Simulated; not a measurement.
# CH₃NOSn: reading failed and doubtful runs

Aim: try 3 inputs for CH₃NOSn as typed, read how each ends, and find what has to change.

Program: an electronic-structure code, Gaussian basis. Level of theory: the settings change from run to run. These are calculated values, not measurements.

**1. The relaxed structure**

The geometry comes from an earlier relaxation with PBE0-D4 in a triple-zeta def2 set; it is a stationary point, not always the lowest conformer. Sn takes a core potential in def2 sets; no spin-orbit term is included.

7 atoms, charge 0, spin multiplicity 1.

Atoms are counted from 1 here; the program's logs count them from 0.

Bond lengths: O1–C2 1.151 Å, C2–N3 1.220 Å, N3–Sn4 2.506 Å, N3–H5 1.009 Å, Sn4–H6 1.777 Å, Sn4–H7 1.777 Å. Angles: O1–C2–N3 174.1°, C2–N3–Sn4 127.2°, C2–N3–H5 122.4°, Sn4–N3–H5 110.3°, N3–Sn4–H6 82.5°, N3–Sn4–H7 82.5°, H6–Sn4–H7 90.6°.

**2. Input 1**

File in.yaml:

```yaml
crystal:
  periodic: [false, false, false]
  atoms:
    - {symbol: O, position_ang: [-0.062905, -2.629107, 1.097473]}
    - {symbol: C, position_ang: [0.220289, -1.575172, 0.731188]}
    - {symbol: N, position_ang: [0.402427, -0.447840, 0.301976]}
    - {symbol: Sn, position_ang: [-1.267699, 1.025295, -0.847837]}
    - {symbol: H, position_ang: [1.292617, 0.022342, 0.375285]}
    - {symbol: H, position_ang: [-0.609657, 2.245364, 0.264167]}
    - {symbol: H, position_ang: [0.086129, 1.291119, -1.967952]}
basis:
  gaussian: {orbitals: def2-mTZVP}
hamiltonian: {xc: {name: HF}, dispersion: rvv10}
```

The run is started by

```
dft run in.yaml --threads 2 --pin off --events-out ev --progress --plain --max-ram 4352MiB
```

The log of the run:

```text
Error: inconsistent input (hamiltonian.dispersion, hamiltonian.xc): `dispersion: rvv10` has no transferable b for PBE exchange — Sabatini et al. (2013) fitted b=6.3 to rPW86, and the PBE refits of Peng & Perdew (2017) are task-dependent (b=6.6 S22 / b=10.0 layered). Use `xc: {exchange: rpw86, correlation: pbe}` for the original rVV10 or `xc: r2scan` for the r²SCAN+rVV10 pairing
```

It took 0.05 s on 2 threads of Arm Neoverse V2, shared host.

Diagnosis: Refused before any calculation. The dispersion term doesn't go with the functional. Fix: leave the dispersion key out, or pick one that has parameters for this functional.

**3. Input 2**

File in.yaml:

```yaml
crystal:
  periodic: [false, false, false]
  atoms:
    - {symbol: O, position_ang: [-0.118873, -4.968294, 2.073924]}
    - {symbol: C, position_ang: [0.416285, -2.976645, 1.381745]}
    - {symbol: N, position_ang: [0.760478, -0.846295, 0.570652]}
    - {symbol: Sn, position_ang: [-2.395605, 1.937527, -1.602180]}
    - {symbol: H, position_ang: [2.442693, 0.042219, 0.709187]}
    - {symbol: H, position_ang: [-1.152085, 4.243124, 0.499203]}
    - {symbol: H, position_ang: [0.162760, 2.439862, -3.718891]}
basis:
  gaussian: {orbitals: ANO-RCC-VTZP}
hamiltonian: {xc: {name: PBEsol}}
output: {forces: true}
```

Same command.

The log of the run, shortened:

```text
Functional definition: PBEsol
  name "PBEsol"
  cite "Perdew et al., Phys. Rev. Lett. 100, 136406 (2008) doi:10.1103/PhysRevLett.100.136406"
  cite "Perdew, Burke & Ernzerhof, Phys. Rev. Lett. 77, 3865 (1996) doi:10.1103/PhysRevLett.77.3865"
  parent pbesol
[...]
1467 factors; their error is unknown
[...]
mean field -172562.22529414 eV, -6341.5448126823 hartree, gradient 2.1e-5 eV, S^2 0.000000; 6 other end points of the search recorded, 0 dependent functions left out
[...]
reference -172562.22539448 eV, -6341.5448163697 hartree; 37, 37 occupied and 163, 163 virtual orbitals, 1467 factors
Total energy: -172562.22539448 eV, -6341.5448163697 hartree
Relativity: scalar
Atom 0 at    -0.118873    -4.968294     2.073924 Å, force     1.268988     4.848948    -1.695717 eV/Å
Atom 1 at     0.416285    -2.976645     1.381745 Å, force    -0.540899    -1.837352     0.623959 eV/Å
Atom 2 at     0.760478    -0.846295     0.570652 Å, force     2.129212    -1.091206     1.129950 eV/Å
Atom 3 at    -2.395605     1.937527    -1.602180 Å, force     1.520531     1.026827     0.035246 eV/Å
Atom 4 at     2.442693     0.042219     0.709187 Å, force    -2.914895    -1.834643    -0.112890 eV/Å
Atom 5 at    -1.152085     4.243124     0.499203 Å, force    -0.491608    -0.885348    -0.760029 eV/Å
Atom 6 at     0.162760     2.439862    -3.718891 Å, force    -0.971328    -0.227226     0.779480 eV/Å
Dipole moment:    -1.028261     1.242393    -0.855135 e Å
```

Run time: 35 s. Hardware: 2 threads of Arm Neoverse V2, shared host; peak memory 0.69 GiB.

What is wrong: It ended without an error, which proves nothing about the input. The coordinates are in bohr but typed as ångström. The shortest distance is 1.91 Å (N3–H5), against 1.01 Å in the relaxed molecule. Its energy is no property of the relaxed molecule. To mend it, take the coordinates from the file in ångström.

**4. Input 3**

File in.yaml:

```yaml
crystal:
  periodic: [false, false, false]
  atoms:
    - {symbol: O, position_ang: [-0.066050, -2.760562, 1.152347]}
    - {symbol: C, position_ang: [0.231303, -1.653931, 0.767747]}
    - {symbol: N, position_ang: [0.422549, -0.470232, 0.317074]}
    - {symbol: Sn, position_ang: [-1.331084, 1.076560, -0.890229]}
    - {symbol: H, position_ang: [1.357248, 0.023459, 0.394049]}
    - {symbol: H, position_ang: [-0.640140, 2.357632, 0.277375]}
    - {symbol: H, position_ang: [0.090435, 1.355675, -2.066349]}
basis:
  gaussian: {orbitals: def2-TZVPD, point_charges: [{charge: 0.50, position_ang: [5.330, 0.530, -0.144]}]}
hamiltonian: {xc: {name: HF}}
correlation: {method: mp2, frozen_orbitals: {O: 0}}
accuracy: high
output: {forces: true}
```

Same command.

The log of the run:

```text
Functional definition: HF
  name "HF"
  cite "Fock, Z. Phys. 61, 126 (1930) doi:10.1007/BF01340294"
  parent pbe
  exchange = exact_x
  correlation = 0
Error: "frozen_orbitals" has no count for C
```

Wall time 0.05 s (2 threads of Arm Neoverse V2, shared host).

**Diagnosis.** The program refused the input. Frozen orbitals are typed for one element alone, and the program wants a count for each. Its coordinates are also moved off the relaxed structure. 

**5. Summary**

| input | level | ended | cause | time |
| --- | --- | --- | --- | --- |
| 1 | HF/def2-mTZVP | refused | the dispersion term doesn't go with the functional | 0.05 s |
| 2 | PBEsol/ANO-RCC-VTZP | converged | the coordinates are in bohr but typed as ångström | 35 s |
| 3 | MP2/def2-TZVPD | refused | frozen orbitals are typed for one element alone, and the program wants a count for each | 0.05 s |

In words: 2 refused, 1 converged. A refusal costs next to no computing time. The dangerous case is the input that converges on a wrong geometry, charge, spin, basis or grid: often only a look at the input shows it.
